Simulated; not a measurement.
# AlF3 (singlet): one geometry, many settings at a displaced geometry (v1)

Aim: run AlF3 (singlet) at one geometry under a spread of methods and options, and see what each costs and gives.

Program: an electronic-structure code, Gaussian basis. Level of theory: the settings change from run to run. These are calculated values, not measurements.

9 further runs of the same task are left out: 5 that didn't finish, 4 set aside as unsound or not needed.

### 1 What is computed

The geometry is a PBE0/def2-TZVP stationary point (not a proven minimum) with its atoms shifted at random (size 0.040 Å).

4 atoms, charge 0, spin multiplicity 1.

Atoms are counted from 1 here; the program's logs count them from 0.

Bond lengths: Al1–F2 1.628 Å, Al1–F3 1.645 Å, Al1–F4 1.674 Å. Angles: F2–Al1–F3 118.4°, F2–Al1–F4 120.7°, F3–Al1–F4 120.8°.

### 2 CCSD(T)/cc-pVDZ

in.yaml

```yaml
crystal:
  periodic: [false, false, false]
  atoms:
    - {symbol: Al, position_ang: [0.002115, -0.001669, 0.020108]}
    - {symbol: F, position_ang: [1.630280, -0.005110, 0.008822]}
    - {symbol: F, position_ang: [-0.776253, 1.445899, -0.036191]}
    - {symbol: F, position_ang: [-0.857030, -1.438418, -0.001189]}
basis:
  gaussian: {orbitals: cc-pVDZ}
magnetization: {spin_polarized: true, initial_magnetization: 0}
hamiltonian: {xc: {name: PBE0}}
correlation: {method: ccsd_t, electrons: valence}
output: {forces: true}
```

Launch:

```console
> dft run in.yaml --threads 1 --pin off --events-out ev --progress --plain --max-ram 2393MiB
```

The log of the run, shortened:

```text
Functional definition: PBE0
  name "PBE0"
  cite "Adamo & Barone, J. Chem. Phys. 110, 6158 (1999) doi:10.1063/1.478522"
  cite "Perdew, Burke & Ernzerhof, Phys. Rev. Lett. 77, 3865 (1996) doi:10.1103/PhysRevLett.77.3865"
  parent pbe
[...]
565 factors; integrals over basis functions are off by at most 4.2e-4 eV
[...]
mean field -14742.23585607 eV, -541.7671750643 hartree, gradient 8.3e-6 eV, S^2 0.000000; 0 other end points of the search recorded, 0 dependent functions left out
8 core orbitals not correlated: weight in the atoms' cores, before any rotation towards them, 1.000 or more for the frozen orbitals, at most 0.000 for the correlated occupied ones
reference -14706.01592454 eV, -540.4361171311 hartree; 12, 12 occupied and 40, 40 virtual orbitals, 565 factors
second order -17.59517940 eV of doubles, -0.38914365 eV of singles
cycle   1  -16.91261876 eV  change     1.1e0 eV  update   1.2e-1
[...]
cycle   9  -17.42820514 eV  change   -8.4e-7 eV  update   4.0e-6
perturbative correction -0.31800555 eV, -0.0116864884 hartree
[...]
Total energy: -14723.76213523 eV, -541.0882783453 hartree
Atom 0 at     0.002115    -0.001669     0.020108 Å, force    -1.054424    -0.774108    -0.127126 eV/Å
Atom 1 at     1.630280    -0.005110     0.008822 Å, force     1.773168    -0.078950     0.050178 eV/Å
Atom 2 at    -0.776253     1.445899    -0.036191 Å, force    -0.626742     0.993751     0.020340 eV/Å
Atom 3 at    -0.857030    -1.438418    -0.001189 Å, force    -0.092001    -0.140693     0.056608 eV/Å
Dipole moment:     0.003754    -0.006245     0.049371 e Å
```

It took 25 s on 1 thread of Arm Neoverse V1, shared host; peak memory 0.32 GiB.

From the report: ⟨S²⟩ of the determinant 0.000 (pure singlet: 0.00); correlation -17.7462 eV; T1 0.008; largest double amplitude 0.03. The orbitals are Kohn-Sham ones, so correlation energy and T1 don't compare with those on Hartree-Fock orbitals.

### 3 CCSDT(Q)/B on UHF/STO-3G

Changes to in.yaml since step 2:

```diff
@@ -8,6 +8,4 @@
 basis:
-  gaussian: {orbitals: cc-pVDZ}
+  gaussian: {orbitals: STO-3G}
 magnetization: {spin_polarized: true, initial_magnetization: 0}
-hamiltonian: {xc: {name: PBE0}}
-correlation: {method: ccsd_t, electrons: valence}
-output: {forces: true}
+correlation: {method: ccsdt_q_b, electrons: outside_noble_gas}
```

The command is unchanged.

The log of the run, shortened:

```text
Functional definition: HF
  name "HF"
  cite "Fock, Z. Phys. 61, 126 (1930) doi:10.1007/BF01340294"
  parent pbe
[...]
430 factors; integrals over basis functions are off by at most 5.1e-8 eV
[...]
mean field -14510.30064528 eV, -533.2437132789 hartree, gradient 8.2e-7 eV, S^2 0.000000; 0 other end points of the search recorded, 0 dependent functions left out
8 core orbitals not correlated: weight in the atoms' cores, before any rotation towards them, 1.000 or more for the frozen orbitals, at most 0.000 for the correlated occupied ones
reference -14510.30064528 eV, -533.2437132789 hartree; 12, 12 occupied and 4, 4 virtual orbitals, 430 factors
second order -1.94957058 eV of doubles, -0.00000000 eV of singles
cycle   1  -2.05046689 eV  change   -1.0e-1 eV  update   1.0e-1
[...]
cycle  14  -2.52369229 eV  change    2.2e-6 eV  update   6.9e-7
perturbative correction -0.00820376 eV, -0.0003014825 hartree
Total energy: -14512.83254132 eV, -533.3367587423 hartree
```

Run time: 2.4 s. Hardware: 1 thread of Arm Neoverse V1, shared host.

From the report: ⟨S²⟩ of the determinant 0.000 (pure singlet: 0.00); correlation -2.5319 eV; T1 0.015; largest double amplitude 0.05.

### 4 CASCI(4,5)/STO-3G

Changes to in.yaml since step 3:

```diff
@@ -9,3 +9,2 @@
   gaussian: {orbitals: STO-3G}
-magnetization: {spin_polarized: true, initial_magnetization: 0}
-correlation: {method: ccsdt_q_b, electrons: outside_noble_gas}
+correlation: {active_space: {window: {electrons: 4, orbitals: 5}, fixed_orbitals: true, states: [{multiplicity: 1, weights: [1, 1, 0.5]}], root: 0}}
```

The command is unchanged.

The log of the run:

```text
Functional definition: HF
  name "HF"
  cite "Fock, Z. Phys. 61, 126 (1930) doi:10.1007/BF01340294"
  parent pbe
  exchange = exact_x
  correlation = 0
430 factors; integrals over basis functions are off by at most 5.1e-8 eV
mean field evaluation 1: about -14506.6634 eV, gradient 2.9e1 eV
mean field evaluation 2: about -14506.6901 eV, gradient 2.9e1 eV
mean field evaluation 4: about -14510.2973 eV, gradient 9.4e-1 eV
mean field evaluation 8: about -14510.3006 eV, gradient 1.0e-5 eV
mean field -14510.30064528 eV, -533.2437132789 hartree, gradient 1.7e-6 eV, S^2 0.000000; 0 other end points of the search recorded, 0 dependent functions left out
reference -14510.30064528 eV, -533.2437132789 hartree; 20, 20 occupied and 4, 4 virtual orbitals, 430 factors
state -14510.50256599 eV, -533.2511337282 hartree
state -14498.58882214 eV, -532.8133117170 hartree
state -14498.48523322 eV, -532.8095048944 hartree
Total energy: -14510.50256599 eV, -533.2511337282 hartree
```

Run time: 0.15 s. Hardware: 1 thread of Arm Neoverse V1, shared host.

From the report: 100 determinants; active occupations (of the averaged states) 1.80, 1.60, 0.60, 0.01, 0.00.

### 5 BCCD(T) on UHF/STO-3G

Changes to in.yaml since step 4:

```diff
@@ -9,2 +9,4 @@
   gaussian: {orbitals: STO-3G}
-correlation: {active_space: {window: {electrons: 4, orbitals: 5}, fixed_orbitals: true, states: [{multiplicity: 1, weights: [1, 1, 0.5]}], root: 0}}
+magnetization: {spin_polarized: true, initial_magnetization: 0}
+correlation: {method: bccd_t, electrons: all}
+accuracy: high
```

Same command.

The log of the run, shortened:

```text
Functional definition: HF
  name "HF"
  cite "Fock, Z. Phys. 61, 126 (1930) doi:10.1007/BF01340294"
  parent pbe
[...]
445 factors; integrals over basis functions are off by at most 2.8e-8 eV
[...]
mean field -14510.30064529 eV, -533.2437132793 hartree, gradient 3.3e-8 eV, S^2 0.000000; 0 other end points of the search recorded, 0 dependent functions left out
reference -14510.30064529 eV, -533.2437132793 hartree; 20, 20 occupied and 4, 4 virtual orbitals, 445 factors
second order -2.13465555 eV of doubles, -0.00000000 eV of singles
cycle   1  -2.22452930 eV  change   -9.0e-2 eV  update   8.7e-2
[...]
cycle  19  -2.42182544 eV  change   6.4e-10 eV  update   4.1e-9
perturbative correction -0.26267817 eV, -0.0096532448 hartree
Total energy: -14512.98514890 eV, -533.3423669675 hartree
```

It took 1.5 s on 1 thread of Arm Neoverse V1, shared host.

From the report: ⟨S²⟩ of the determinant 0.000 (pure singlet: 0.00); correlation -2.6845 eV; largest double amplitude 0.04.

### 6 CCSD(T)/cc-pVDZ

Changes to in.yaml since step 5:

```diff
@@ -8,5 +8,6 @@
 basis:
-  gaussian: {orbitals: STO-3G}
+  gaussian: {orbitals: cc-pVDZ}
 magnetization: {spin_polarized: true, initial_magnetization: 0}
-correlation: {method: bccd_t, electrons: all}
+hamiltonian: {xc: {name: r2SCAN}}
+correlation: {method: ccsd_t, electrons: outside_noble_gas}
 accuracy: high
```

Same command.

The log of the run, shortened:

```text
Functional definition: r2SCAN
  name "r2SCAN"
  cite "Furness, Kaplan, Ning, Perdew & Sun, J. Phys. Chem. Lett. 11, 8208 (2020) doi:10.1021/acs.jpclett.0c02405"
  cite "Furness, Kaplan, Ning, Perdew & Sun, J. Phys. Chem. Lett. 11, 9248 (2020) doi:10.1021/acs.jpclett.0c03077"
  parent r2scan
[...]
1191 factors; integrals over basis functions are off by at most 3.5e-9 eV
[...]
mean field -14749.19272046 eV, -542.0228351150 hartree, gradient 8.9e-8 eV, S^2 0.000000; 0 other end points of the search recorded, 0 dependent functions left out
8 core orbitals not correlated: weight in the atoms' cores, before any rotation towards them, 1.000 or more for the frozen orbitals, at most 0.000 for the correlated occupied ones
reference -14705.93336636 eV, -540.4330831739 hartree; 12, 12 occupied and 40, 40 virtual orbitals, 1191 factors
second order -17.65599671 eV of doubles, -0.44730766 eV of singles
cycle   1  -16.96561354 eV  change     1.1e0 eV  update   1.2e-1
[...]
cycle  18  -17.50304433 eV  change   2.7e-10 eV  update  6.5e-10
perturbative correction -0.32265741 eV, -0.0118574410 hartree
Total energy: -14723.75906810 eV, -541.0881656302 hartree
```

Wall time 23 s (1 thread of Arm Neoverse V1, shared host); peak memory 0.36 GiB.

From the report: ⟨S²⟩ of the determinant 0.000 (pure singlet: 0.00); correlation -17.8257 eV; T1 0.010; largest double amplitude 0.03. The orbitals are Kohn-Sham ones, so correlation energy and T1 don't compare with those on Hartree-Fock orbitals.

### 7 MP2 on RHF/cc-pVDZ

in.yaml

```yaml
crystal:
  periodic: [false, false, false]
  atoms:
    - {symbol: Al, position_ang: [0.002115, -0.001669, 0.020108]}
    - {symbol: F, position_ang: [1.630280, -0.005110, 0.008822]}
    - {symbol: F, position_ang: [-0.776253, 1.445899, -0.036191]}
    - {symbol: F, position_ang: [-0.857030, -1.438418, -0.001189]}
basis:
  gaussian: {orbitals: cc-pVDZ, point_charges: [{charge: -1.00, position_ang: [6.570, -0.942, 0.880]}]}
magnetization: {spin_polarized: false}
hamiltonian: {pseudopotentials: {relativity: none}}
correlation: {method: mp2, electrons: all}
output: {forces: true}
```

Same command.

The log of the run, shortened:

```text
Functional definition: HF
  name "HF"
  cite "Fock, Z. Phys. 61, 126 (1930) doi:10.1007/BF01340294"
  parent pbe
[...]
565 factors; integrals over basis functions are off by at most 4.2e-4 eV
[...]
mean field -14706.46666826 eV, -540.4526816574 hartree, gradient 1.1e-6 eV, S^2 0.000000; 0 other end points of the search recorded, 0 dependent functions left out
reference -14706.46666826 eV, -540.4526816574 hartree; 20, 20 occupied and 40, 40 virtual orbitals, 565 factors
second order -17.30559964 eV of doubles, -0.00000000 eV of singles
[...]
Total energy: -14723.77226790 eV, -541.0886507139 hartree
Atom 0 at     0.002115    -0.001669     0.020108 Å, force    -0.523872    -0.860601    -0.061428 eV/Å
Atom 1 at     1.630280    -0.005110     0.008822 Å, force     1.607810    -0.033252     0.006366 eV/Å
Atom 2 at    -0.776253     1.445899    -0.036191 Å, force    -0.817173     1.086021     0.003247 eV/Å
Atom 3 at    -0.857030    -1.438418    -0.001189 Å, force    -0.290027    -0.184189     0.039601 eV/Å
Dipole moment:     0.061595    -0.012240     0.055417 e Å
```

Wall time 0.93 s (1 thread of Arm Neoverse V1, shared host).

### 8 The runs in one table

Where basis and cores are those of an earlier RCCSDT(Q)/cc-pVDZ run (-14723.8598 eV), and the state is the same kind, the miss against it is given.

```tsv
level	correlated	functions	energy (eV)	from RCCSDT(Q) (meV)	time
CCSD(T)/cc-pVDZ (on PBE0 orbitals)	valence	60	-14723.7621	97.7	25 s
CCSDT(Q)/B on UHF/STO-3G	outside noble gas	24	-14512.8325		2.4 s
CASCI(4,5)/STO-3G (lowest root of an average)		24	-14510.5026		0.15 s
BCCD(T) on UHF/STO-3G	all	24	-14512.9851		1.5 s
CCSD(T)/cc-pVDZ (on r2SCAN orbitals)	outside noble gas	60	-14723.7591	100.8	23 s
MP2 on RHF/cc-pVDZ (beside a point charge)	all	60	-14723.7723		0.93 s
```

### 9 Summary of results

| quantity | value |
| --- | --- |
| runs | 6 |
| quickest | CASCI(4,5)/STO-3G (lowest root of an average), 0.15 s |
| slowest | CCSD(T)/cc-pVDZ (on PBE0 orbitals), 25 s |

**Reading.** Total energies in different bases, with other cores or another treatment of relativity can't be set against each other. CCSD(T)/cc-pVDZ (on PBE0 orbitals) took 164 times as long as CASCI(4,5)/STO-3G (lowest root of an average); the jobs differ in more than the method. Among the correlated runs with a miss given, it spans +98 to +101 meV. Cores frozen from Kohn-Sham orbitals shift the total energy.
